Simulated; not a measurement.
# HfO2: Si on a Hf site, part 2 of 4

What does Si on a Hf site do to the electrons of HfO2? The defect is relaxed in a supercell and its densities are compared with the perfect crystal's.

DFT PBE, scalar-relativistic, plane waves, PAW.

**4. The neutral defect**

input.yaml

```yaml
crystal:
  lattice:
    - [4.259337, -5.1857, 5.213867]
    - [-4.259337, -5.1857, -5.213867]
    - [5.976663, 5.1857, -5.213867]
  atoms:
    - { symbol: Si, position: [0.093455319, 0.8862181762, 0.0253594017], spin: 0.2 }
    - { symbol: Hf, position: [0.112763527, 0.3717782836, 0.5245199858] }
    - { symbol: Hf, position: [0.616560629, 0.3744965233, 0.0347721501] }
    - { symbol: Hf, position: [0.6193887734, 0.8749512696, 0.5343195505] }
    - { symbol: Hf, position: [0.6010140595, 0.5915065398, 0.7278474747] }
    - { symbol: Hf, position: [0.5751095706, 0.0801578959, 0.2126294993] }
    - { symbol: Hf, position: [0.0904652652, 0.0789913544, 0.7175741751] }
    - { symbol: Hf, position: [0.0915674859, 0.5871486754, 0.2083715814] }
    - { symbol: Hf, position: [0.3865432772, 0.1323037204, 0.4650478174] }
    - { symbol: Hf, position: [0.3725461331, 0.6217777737, 0.9664917603] }
    - { symbol: Hf, position: [0.8833230535, 0.6249704531, 0.4638861111] }
    - { symbol: Hf, position: [0.8824491475, 0.1289718965, 0.9692456859] }
    - { symbol: Hf, position: [0.9161240017, 0.4166831714, 0.7830026188] }
    - { symbol: Hf, position: [0.9024080041, 0.9151220812, 0.273288016] }
    - { symbol: Hf, position: [0.4068958195, 0.9165861357, 0.7772950759] }
    - { symbol: Hf, position: [0.4105576651, 0.4226505336, 0.2876374763] }
    - { symbol: O, position: [0.2971091245, 0.8675425557, 1.0040714492], spin: 0.2 }
    - { symbol: O, position: [0.3542166154, 0.3925998484, 0.498410621] }
    - { symbol: O, position: [0.8391903035, 0.3762609562, 0.9848097349] }
    - { symbol: O, position: [0.844383827, 0.8827165194, 0.4824754138] }
    - { symbol: O, position: [0.1469060181, 0.8555991441, 0.2211968006], spin: 0.2 }
    - { symbol: O, position: [0.1483299789, 0.3510593282, 0.7501792322] }
    - { symbol: O, position: [0.6516163205, 0.3628086741, 0.2657328431] }
    - { symbol: O, position: [0.6504010643, 0.8636784419, 0.7653458433] }
    - { symbol: O, position: [0.1494893866, 0.1027615329, 0.4993042485] }
    - { symbol: O, position: [0.1505264713, 0.5618296979, 0.0089641053] }
    - { symbol: O, position: [0.6580508953, 0.6206382271, 0.5192499238] }
    - { symbol: O, position: [0.6436115812, 0.1077181963, 0.0122352754] }
    - { symbol: O, position: [0.3586938534, 0.1548174084, 0.2443539342] }
    - { symbol: O, position: [0.356280865, 0.6491191967, 0.7440041268] }
    - { symbol: O, position: [0.8598916619, 0.6467895018, 0.235313525] }
    - { symbol: O, position: [0.8624982408, 0.1394067509, 0.7426505824] }
    - { symbol: O, position: [0.9036588249, 0.6800237547, 0.878755689], spin: 0.2 }
    - { symbol: O, position: [0.8655778776, 0.159632637, 0.3487921926] }
    - { symbol: O, position: [0.3682246891, 0.162126146, 0.8601147223] }
    - { symbol: O, position: [0.3705764724, 0.6679745666, 0.3608927527] }
    - { symbol: O, position: [0.5578613618, 0.5162086004, 0.8967945902] }
    - { symbol: O, position: [0.563950928, 0.0226307639, 0.4011426377] }
    - { symbol: O, position: [0.0597381909, 0.0060093542, 0.9027577611], spin: 0.2 }
    - { symbol: O, position: [0.0560586751, 0.5168377744, 0.3912764598] }
    - { symbol: O, position: [0.6363032083, 0.3470366406, 0.6501064487] }
    - { symbol: O, position: [0.6195151284, 0.8411944888, 0.1325499647] }
    - { symbol: O, position: [0.1296410302, 0.838859958, 0.6421263113] }
    - { symbol: O, position: [0.1294277169, 0.3349598877, 0.152134975] }
    - { symbol: O, position: [0.9485376283, 0.4888780288, 0.6068744787] }
    - { symbol: O, position: [0.9518217545, 0.9812059566, 0.0984860102], spin: 0.2 }
    - { symbol: O, position: [0.44513783, 0.9895450426, 0.6068625791] }
    - { symbol: O, position: [0.4547468549, 0.4946086494, 0.1149991856] }
magnetization:
  spin_polarized: true
basis:
  ecutwfc: 420
  fft_grid_basis: typed
kpoints:
  mp_grid: { grid: [2, 2, 2] }
hamiltonian:
  xc: pbe
  pseudopotentials: { kind: paw }
scf:
  occupations: { method: gaussian, width: 0.05 }
output:
  forces: true
  stress: false
  eigenvalues: true
  bader: true
  write_density: true
  volumetric_format: npy
  populations: true
```

Run with:

```sh
dft run input.yaml --threads 4 --pin off --max-ram 10240MiB --backend cpu --events-out ev --progress --plain --runs-dir out
```

Standard output:

```text
Warning: RAYON_NUM_THREADS=4 ignored (pool sized by the plan → 4); use --threads N
[... 10 set-up lines as earlier in the session ...]
Crystal: 48 atoms, lattice volume = 553.513 Å³
Basis set: ecut = 420 eV, 10821 PW (Γ), exchange–correlation on 120×120×128 points (8 copies of the dense FFT grid, shifted against one another)
Bands: 353, of which v1, the nominal top of the filled ones, is band 293 counted from 1 (292 counted from 0)
[... 2 set-up lines as earlier in the session ...]
Magnetic group: BNS 1.1 (UNI 1), of the structure as read, at distance tolerance 8.2e-5 Å
k-points: 8
[... 7 set-up lines as earlier in the session ...]
Initial density: superposition of atomic densities (chi_scale 0.1, normalization cell, long waves kept (reshape's long-wave potential 0.37 eV rms))
Starting moments: Σ|m| = 1.2 μB on 6 of 48 sites
[... 2 set-up lines as earlier in the session ...]
SCF iter   1: F=—  HF=-254711.473207 eV  |F-HF|=—  |Δ(HF+E_count)|=         —  Δρ=5.23e-2 (↑5.23e-2 ↓4.75e-2)  dr2=8.74e1  dr2_m=1.39e-1  M=0.000 μB ∫|m|=0.216 μB  β_m=0.30  ethr=3.10e-3  ⟨swp⟩=5.6  Hψ=17209  notcnv=0  defer=416
Mixer restart at iter 1: flushing history
preconditioner: auto → Resta (q_TF=auto, 2.754 Å⁻¹)  ε∞=5.0  [insulator: Δε(μ)=0.966 eV  Ē_g=18.716 eV  σ=0.050 eV  W_gap=1.00  n_scr=202 (ndim 8)  ℏωp=37.2 eV  f_vac=0.006  D(μ)=0.00/eV (n_scr^D=0)  ε∞_Penn≈5.0]
spin=Collinear: Resta preconditioning applied to the charge; magnetization (m = ρ↑ − ρ↓) channel mixes plain (no charge-response kernel on spin).
SCF iter   2: F=—  HF=-254693.807525 eV  |F-HF|=—  |Δ(HF+E_count)|=    1.77e1  Δρ=2.97e-2 (↑2.97e-2 ↓2.85e-2)  dr2=2.90e1  dr2_m=8.11e-2  M=0.000 μB ∫|m|=0.127 μB  β_m=0.45  ethr=3.10e-3  ⟨swp⟩=2.0  Hψ=9853  notcnv=0  defer=863
SCF iter   3: F=—  HF=-254693.779743 eV  |F-HF|=—  |Δ(HF+E_count)|=   2.78e-2  Δρ=1.38e-2 (↑1.29e-2 ↓1.38e-2)  dr2=4.08e0  dr2_m=1.32e-2  M=0.000 μB ∫|m|=0.053 μB  β_m=0.57  ethr=3.10e-3  ⟨swp⟩=2.2  Hψ=8142  notcnv=0  defer=860
SCF iter   4: F=—  HF=-254696.720327 eV  |F-HF|=—  |Δ(HF+E_count)|=    2.94e0  Δρ=5.21e-3 (↑5.21e-3 ↓5.14e-3)  dr2=5.95e-1  dr2_m=3.73e-4  M=0.000 μB ∫|m|=0.016 μB  β_m=0.63  ethr=6.97e-4  ⟨swp⟩=2.8  Hψ=11303  notcnv=0  defer=866
SCF iter   5: F=—  HF=-254696.833395 eV  |F-HF|=—  |Δ(HF+E_count)|=   1.13e-1  Δρ=2.32e-3 (↑2.29e-3 ↓2.32e-3)  dr2=1.42e-1  dr2_m=3.89e-5  M=0.000 μB ∫|m|=0.007 μB  β_m=0.72  ethr=1.01e-4  ⟨swp⟩=2.0  Hψ=8988  notcnv=0  defer=866
SCF iter   6: F=—  HF=-254696.858851 eV  |F-HF|=—  |Δ(HF+E_count)|=   2.55e-2  Δρ=6.75e-4 (↑6.73e-4 ↓6.75e-4)  dr2=9.18e-3  dr2_m=7.87e-7  M=0.000 μB ∫|m|=0.000 μB  β_m=0.75  ethr=2.43e-5  ⟨swp⟩=2.0  Hψ=10430  notcnv=0  defer=866
SCF iter   7: F=—  HF=-254696.867296 eV  |F-HF|=—  |Δ(HF+E_count)|=   8.45e-3  Δρ=4.43e-4 (↑4.39e-4 ↓4.43e-4)  dr2=4.20e-3  dr2_m=2.39e-7  M=0.000 μB ∫|m|=0.000 μB  β_m=0.78  ethr=1.57e-6  ⟨swp⟩=2.0  Hψ=11184  notcnv=0  defer=866
SCF iter   8: F=—  HF=-254696.870654 eV  |F-HF|=—  |Δ(HF+E_count)|=   3.36e-3  Δρ=1.85e-4 (↑1.80e-4 ↓1.85e-4)  dr2=7.72e-4  dr2_m=2.34e-7  M=0.000 μB ∫|m|=0.000 μB  β_m=0.83  ethr=7.17e-7  ⟨swp⟩=2.0  Hψ=10304  notcnv=0  defer=866
SCF iter   9: F=—  HF=-254696.871126 eV  |F-HF|=—  |Δ(HF+E_count)|=   4.72e-4  Δρ=7.42e-5 (↑7.32e-5 ↓7.42e-5)  dr2=1.13e-4  dr2_m=6.93e-8  M=0.000 μB ∫|m|=0.000 μB  β_m=0.76  ethr=1.32e-7  ⟨swp⟩=2.0  Hψ=10272  notcnv=0  defer=866
SCF iter  10: F=—  HF=-254696.871145 eV  |F-HF|=—  |Δ(HF+E_count)|=   1.90e-5  Δρ=3.35e-5 (↑3.35e-5 ↓3.31e-5)  dr2=2.11e-5  dr2_m=1.80e-8  M=0.000 μB ∫|m|=0.000 μB  β_m=0.77  ethr=1.92e-8  ⟨swp⟩=2.0  Hψ=10256  notcnv=0  defer=866
SCF iter  11: F=—  HF=-254696.871132 eV  |F-HF|=—  |Δ(HF+E_count)|=   1.32e-5  Δρ=1.50e-5 (↑1.49e-5 ↓1.50e-5)  dr2=4.98e-6  dr2_m=1.99e-9  M=0.000 μB ∫|m|=0.000 μB  β_m=0.80  ethr=3.61e-9  ⟨swp⟩=2.0  Hψ=10336  notcnv=0  defer=866
SCF iter  12: F=—  HF=-254696.871135 eV  |F-HF|=—  |Δ(HF+E_count)|=   2.82e-6  Δρ=8.63e-6 (↑8.63e-6 ↓8.61e-6)  dr2=1.40e-6  dr2_m=1.03e-10  M=0.000 μB ∫|m|=0.000 μB  β_m=0.71  ethr=8.49e-10  ⟨swp⟩=2.0  Hψ=10288  notcnv=0  defer=866
SCF iter  13: F=—  HF=-254696.871135 eV  |F-HF|=—  |Δ(HF+E_count)|=   1.38e-7  Δρ=2.49e-6 (↑2.48e-6 ↓2.49e-6)  dr2=1.36e-7  dr2_m=1.11e-11  M=0.000 μB ∫|m|=0.000 μB  β_m=0.66  ethr=2.38e-10  ⟨swp⟩=2.0  Hψ=10128  notcnv=0  defer=866
SCF iter  14: F=-254696.871135 eV  HF=-254696.871135 eV  |F-HF|=2.82e-8  |Δ(HF+E_count)|=   3.41e-9  Δρ=1.77e-6 (↑1.77e-6 ↓1.77e-6)  dr2=6.58e-8  dr2_m=1.34e-12  M=0.000 μB ∫|m|=0.000 μB  ethr=1.71e-11  ⟨swp⟩=10.2  Hψ=28408  notcnv=0
SCF 1 converged in 14 iterations: F = -254696.871135 eV  dr2 = 6.58e-8
WARN: the starting moments were not kept: the SCF closed with an absolute magnetisation of 2.0e-6 μB, where they sum to 1.2 μB in size (6 sites). That is at most 0.1 of that sum. Measured as dr2_m measures the in/out step, that magnetisation stands 2.6e-13 eV from none, at or under the dr2_threshold of 1.0e-7 eV: it is no larger than a step whose dr2_m would equal this threshold. The system may hold no moment; this SCF shows only that its start led to no more than that. To try another start: raise the starting moments (crystal.atoms[].spin, magnetization.per_species, magnetization.initial_magnetization, or on a non-collinear deck that types none of these the spinor_matrix: blocks that start its atoms; where the total moment is fixed, keep their sum and leave initial_magnetization as it is; typed ones take the place of any that the run laid by itself, positive ones on a crystal's lanthanoids without a Hubbard term where scf.initial_density.shell_occupations: [] is typed) or, if the notice of its spin-set hold's release reads "site moments contracting" or "site moments show no strong build", lengthen the hold (scf.mixing.spin_hold: { on: { confirm: 4 } }). Each may lead to a state that holds a moment. A second SCF, from the converged charge density, with the starting moments and any scf.initial_density.shell_occupations laid on it anew, would have followed, and was not run: the deck does not ask for one (magnetization.retry_lost_moments is false, the default). To let it run, set magnetization.retry_lost_moments: true and run the deck again, where that key's refused combinations let it; where memory then withholds it, that run's warning says so.
SCF converged after 14 iterations
Magnetization: 0.0000 μB (293.0000 up, 293.0000 down)
Absolute magnetization: 0.0000 μB (∫|ρ↑−ρ↓|, with the PAW one-centre terms)
Spin contamination: 0.0000 ħ² per cell (⟨S²⟩ above its minimum at these occupations)
Per-site moments (μB) at R_I (Å): [(7.266128193100665e-8, 0.7198067761445414), (1.455627183113392e-9, 0.8392932073583348), (2.5002644672112524e-9, 0.8409558681778697), (2.245975996773209e-9, 0.8342557910944837), (4.661555583793137e-9, 0.8296011059763466), (4.5199614891113065e-9, 0.8333744185240587), (2.640181544480628e-9, 0.8434865867566931), (4.23730846302771e-9, 0.8548725318864085), (1.860311038418178e-9, 0.8541118538952599), (5.98932323036718e-9, 0.8411856920168803), (1.0727737179444426e-9, 0.8417604127095994), (4.331649688147042e-9, 0.8368606299005299), (5.1040056969298306e-9, 0.8371108046818159), (4.358847647065946e-9, 0.8444553282496372), (3.4681778024319694e-9, 0.8244181477019906), (-1.5010747196501752e-9, 0.8388950760480104), (-1.7219032396020345e-7, 0.7639026211045661), (-8.17509884923615e-9, 0.8755924919667663), (-1.651975893874259e-8, 0.8682518776794048), (-1.2152220346718887e-8, 0.8774808335701733), (-1.2615796769977417e-7, 0.7696079563558861), (-1.2338290780240623e-8, 0.8748556048622474), (-5.450763815557844e-9, 0.8824164362325567), (-1.286137673596395e-8, 0.8786243290878994), (-1.7078473013904987e-8, 0.8735066140374703), (-1.7956921737006396e-8, 0.8390687395132731), (-3.5058799321926132e-9, 0.8877319007743777), (-1.574219350860768e-8, 0.8779617740570166), (1.6211786950888575e-8, 0.8572584905912728), (-9.618152560781224e-9, 0.8659732940440594), (-1.578565486455924e-8, 0.8686062241656978), (-1.7105151442958118e-8, 0.8765160997084191), (-1.397865735062949e-7, 0.7198067761445414), (-1.2950048270350995e-8, 0.8392932073583348), (-1.3648945347614582e-8, 0.8409558681778697), (-8.441747312487617e-9, 0.8342557910944837), (-1.4998360429837168e-8, 0.8296011059763466), (-1.5259681899215014e-8, 0.8333744185240587), (-1.0724294547242347e-7, 0.7285746914721437), (-7.85256815181306e-9, 0.8443276507904043), (-1.6502599002830066e-8, 0.8531846074154106), (-2.2079102689107944e-8, 0.8432313781016528), (-6.15897970766e-9, 0.8413339583846252), (-1.2751944878200288e-8, 0.8368606299005299), (-6.689845172705851e-9, 0.8371108046818159), (-6.147897991000571e-8, 0.7515829610284372), (-6.5248972519472006e-9, 0.8244181477019906), (-3.061992533441944e-9, 0.8388950760480104)]
Free energy (F): -254696.871135 eV
Harris-Foulkes:  -254696.871135 eV  (|F-HF|=2.82e-8)
Internal energy: -254696.871135 eV  (E = F + TS)
E sigma→0 (E₀):  -254696.871135 eV
Fermi energy:    15.623417 eV
--- Per-component energies (eV) ---
  E_band       = -189.289748
  E_kinetic    = 11983.376604
  E_local      = -95636.480880  (includes V_loc(G=0)·N_el)
  E_nonlocal   = -17085.666575
  E_hartree    = 43692.924194
  E_xc         = -6921.194062
  E_vxc        = -7059.439458  (∫ρ·V_xc dr)
  E_paw        = -109483.401296  (= ΣΔE_a)
  E_vpaw       = 20222.992696  (= ΣTr[D̂ρ^β])
  E_aug_tail   = 0.079612  (compensation charges beyond the density's cutoff)
  E_ewald      = -81246.508732
  E_smearing   = -0.000000  (= −TS)
  E_closure    = -0.000000  (closes the sum)
  Σ components = -254696.871135   (vs F -254696.871135, Δ=0.00e0)
--- Forces (eV/Å), atoms counted from 1 ---
  atom   1  Si    -0.01692242     0.01187815     0.03911547
  atom   2  Hf    -0.00370468     0.00469218     0.00313560
  atom   3  Hf    -0.00293279    -0.00058426     0.00036932
  atom   4  Hf    -0.00900727     0.00152647    -0.00482767
  atom   5  Hf     0.01376107    -0.00152233     0.00331500
  atom   6  Hf     0.00379734    -0.01208143     0.00269392
  atom   7  Hf     0.00415519     0.00794918    -0.00925825
  atom   8  Hf     0.00474450     0.00711781    -0.00730082
  atom   9  Hf     0.00409417     0.00358538    -0.00678016
  atom  10  Hf     0.00140363    -0.00721771     0.01583898
  atom  11  Hf    -0.00081901    -0.00148994     0.00026961
  atom  12  Hf     0.00338387    -0.00566525     0.00613404
  atom  13  Hf    -0.01731293    -0.00438710    -0.00894743
  atom  14  Hf    -0.00447966     0.01171637    -0.00682043
  atom  15  Hf     0.00495261    -0.00410576    -0.00539222
  atom  16  Hf     0.00770704     0.00101560    -0.00119330
  atom  17  O     -0.00229804     0.00005786    -0.00418547
  atom  18  O      0.00298993    -0.00183658     0.00112559
  atom  19  O      0.00257763    -0.00052743    -0.00505065
  atom  20  O     -0.00035408     0.00056008     0.00361269
  atom  21  O      0.01216751    -0.00113034     0.01071993
  atom  22  O     -0.00253175     0.00240517    -0.00457233
  atom  23  O     -0.00011369     0.00216758     0.00514080
  atom  24  O     -0.00226457     0.00578944     0.00226629
  atom  25  O      0.00248975    -0.00157190    -0.00022036
  atom  26  O     -0.00161314    -0.00389289     0.00024722
  atom  27  O     -0.00393485    -0.00155137    -0.00064458
  atom  28  O     -0.00736106     0.00482911    -0.00314339
  atom  29  O      0.00455939     0.00023789     0.00857023
  atom  30  O      0.00272103     0.00104885     0.00027478
  atom  31  O      0.00008850     0.00070295     0.00105041
  atom  32  O     -0.00749611     0.00141082    -0.00407444
  atom  33  O      0.01108577    -0.02142713    -0.01095827
  atom  34  O      0.00138019    -0.00608304     0.00283838
  atom  35  O      0.00870322    -0.00146614     0.00220695
  atom  36  O     -0.00016012    -0.00233200    -0.00753467
  atom  37  O      0.00456151     0.00281971     0.00136842
  atom  38  O      0.00389683     0.00102158     0.00198197
  atom  39  O     -0.00101255    -0.00154800     0.00362624
  atom  40  O     -0.00075252     0.00343368    -0.00110271
  atom  41  O     -0.00988898     0.01212186     0.00203677
  atom  42  O      0.00489871    -0.00398775    -0.00437902
  atom  43  O     -0.00371637    -0.00038036     0.00178456
  atom  44  O     -0.00423144    -0.00756444    -0.01126894
  atom  45  O      0.00381918     0.00275094     0.00092192
  atom  46  O     -0.00151203     0.00604325    -0.02054150
  atom  47  O     -0.00798839    -0.00612502     0.00657965
  atom  48  O     -0.00160707     0.00158972     0.00095795
  max |Σ_I F_I| component: 7.69e-5 eV/Å
--- Band table (eV; the first three rows and the last of 16) ---
[... 4 lines left out ...]
--- Löwdin populations: 48 sites ---
  site symbol       q [e]    m [muB]
     0     Si      2.4186     0.0000
     1     Hf     24.5729     0.0000
     2     Hf     24.5846     0.0000
     3     Hf     24.5867     0.0000
     4     Hf     24.5459     0.0000
     5     Hf     24.5728     0.0000
     6     Hf     24.5641     0.0000
     7     Hf     24.5667     0.0000
     8     Hf     24.5619     0.0000
     9     Hf     24.5790     0.0000
    10     Hf     24.5782     0.0000
    11     Hf     24.5692     0.0000
    12     Hf     24.5793     0.0000
    13     Hf     24.5463     0.0000
    14     Hf     24.5830     0.0000
    15     Hf     24.5878    -0.0000
    16      O      6.7246    -0.0000
    17      O      6.6788    -0.0000
    18      O      6.6798    -0.0000
    19      O      6.6907    -0.0000
    20      O      6.7248    -0.0000
    21      O      6.6808    -0.0000
    22      O      6.6832    -0.0000
    23      O      6.6837    -0.0000
    24      O      6.6912    -0.0000
    25      O      6.6300    -0.0000
    26      O      6.6922    -0.0000
    27      O      6.6882    -0.0000
    28      O      6.6613     0.0000
    29      O      6.6924    -0.0000
    30      O      6.6858    -0.0000
    31      O      6.6766    -0.0000
    32      O      6.7271    -0.0000
    33      O      6.6523    -0.0000
    34      O      6.6381    -0.0000
    35      O      6.6410    -0.0000
    36      O      6.6453    -0.0000
    37      O      6.6311    -0.0000
    38      O      6.6948    -0.0000
    39      O      6.6537    -0.0000
    40      O      6.6503    -0.0000
    41      O      6.6484    -0.0000
    42      O      6.6260    -0.0000
    43      O      6.6375    -0.0000
    44      O      6.6332    -0.0000
    45      O      6.6682    -0.0000
    46      O      6.6362    -0.0000
    47      O      6.6404    -0.0000
  spilling = 0.002757 (of n_electrons = 586.000000)
--- Bader charges: 48 sites ---
  site symbol  charge [e]  shift [e]    m [muB]
     0     Si      3.1677     0.0116     0.0000
     1     Hf      2.6347     0.0055     0.0000
     2     Hf      2.6368     0.0056     0.0000
     3     Hf      2.6347     0.0056     0.0000
     4     Hf      2.6490     0.0049     0.0000
     5     Hf      2.6409     0.0052     0.0000
     6     Hf      2.6425     0.0053     0.0000
     7     Hf      2.6499     0.0054     0.0000
     8     Hf      2.6372     0.0053     0.0000
     9     Hf      2.6387     0.0055     0.0000
    10     Hf      2.6436     0.0055     0.0000
    11     Hf      2.6357     0.0055     0.0000
    12     Hf      2.6333     0.0057     0.0000
    13     Hf      2.6463     0.0053     0.0000
    14     Hf      2.6105     0.0060     0.0000
    15     Hf      2.6304     0.0056     0.0000
    16      O     -1.4460     0.0016     0.0000
    17      O     -1.3403     0.0022     0.0000
    18      O     -1.3408     0.0022     0.0000
    19      O     -1.3454     0.0020     0.0000
    20      O     -1.4443     0.0013     0.0000
    21      O     -1.3378     0.0022     0.0000
    22      O     -1.3422     0.0021     0.0000
    23      O     -1.3452     0.0022     0.0000
    24      O     -1.3444     0.0020     0.0000
    25      O     -1.2810     0.0039     0.0000
    26      O     -1.3496     0.0020     0.0000
    27      O     -1.3476     0.0020     0.0000
    28      O     -1.3144     0.0026     0.0000
    29      O     -1.3453     0.0020     0.0000
    30      O     -1.3488     0.0021     0.0000
    31      O     -1.3424     0.0023     0.0000
    32      O     -1.4702     0.0016     0.0000
    33      O     -1.2967     0.0031     0.0000
    34      O     -1.2951     0.0034     0.0000
    35      O     -1.2965     0.0034     0.0000
    36      O     -1.2934     0.0033     0.0000
    37      O     -1.2878     0.0036     0.0000
    38      O     -1.4309     0.0010     0.0000
    39      O     -1.2981     0.0032     0.0000
    40      O     -1.2979     0.0032     0.0000
    41      O     -1.3019     0.0032     0.0000
    42      O     -1.2867     0.0037     0.0000
    43      O     -1.2853     0.0033     0.0000
    44      O     -1.2874     0.0035     0.0000
    45      O     -1.4068     0.0003     0.0000
    46      O     -1.2885     0.0034     0.0000
    47      O     -1.2931     0.0035     0.0000
  estimated error of the sums over rays = 5.4e-4 e
```

Run time: 2.1 min. Hardware: 4 threads of AMD EPYC 9R45 (Zen 5), shared host; peak memory 5 GiB.

Density of the defect cell less that of the perfect one in a lattice plane of the grid's cell (edges 8.50 and 9.48 Å, at 0.875 of the third edge), which holds Si and Hf and O.

Values in e/Å³, 12 rows by 10 columns:
```
  0.05  -0.32   0.15  -1.40  -0.47  -0.01   0.00   0.00   0.01   0.02
  0.00   0.00  -0.01  -0.10  -1.44  -0.13  -0.08   0.01   0.01  -0.01
 -0.02   0.03   0.09  -0.10   1.32   0.05  -0.21   0.43   0.01  -0.02
  0.01   0.23   0.02   0.17   0.27   0.00   0.03   0.04   0.00   0.00
 -0.01  -0.29  -0.05   0.02   0.04  -0.02  -0.03   0.43  -0.01  -0.04
 -0.01  -0.01   0.00   0.03   0.04  -0.09  -0.69   0.09  -0.07  -0.20
 -0.01  -0.02  -0.06  -0.02   0.00  -0.04  -0.03   0.01   0.20  -0.01
 -0.26  -0.50  -1.64  -0.04  -0.03  -0.13  -0.01   0.00  -0.03  -1.87
 -0.04  -1.87   1.87   0.04  -0.03  -0.03   0.01  -0.08   0.33   1.78
  0.02   1.26   0.46   0.02   0.03   0.03   0.63  -0.65   0.36   0.39
  0.07 -10.06  -4.05   0.94   0.01   0.03   0.42  -0.03   0.01   0.12
 -0.63 -24.22  -0.63   3.89  -3.12  -0.05   0.01   0.00   0.03   0.17
```
Columns run along the first of these edges and rows up along the second, over one cell in 10 and 12 even steps from the bottom left corner. Atoms in the plane (fractional): Si at (0.09, 0.03), Hf at (0.62, 0.53), O at (0.30, 0.00), O at (0.84, 0.48), O at (0.65, 0.77).

[end of part 2 of 4]
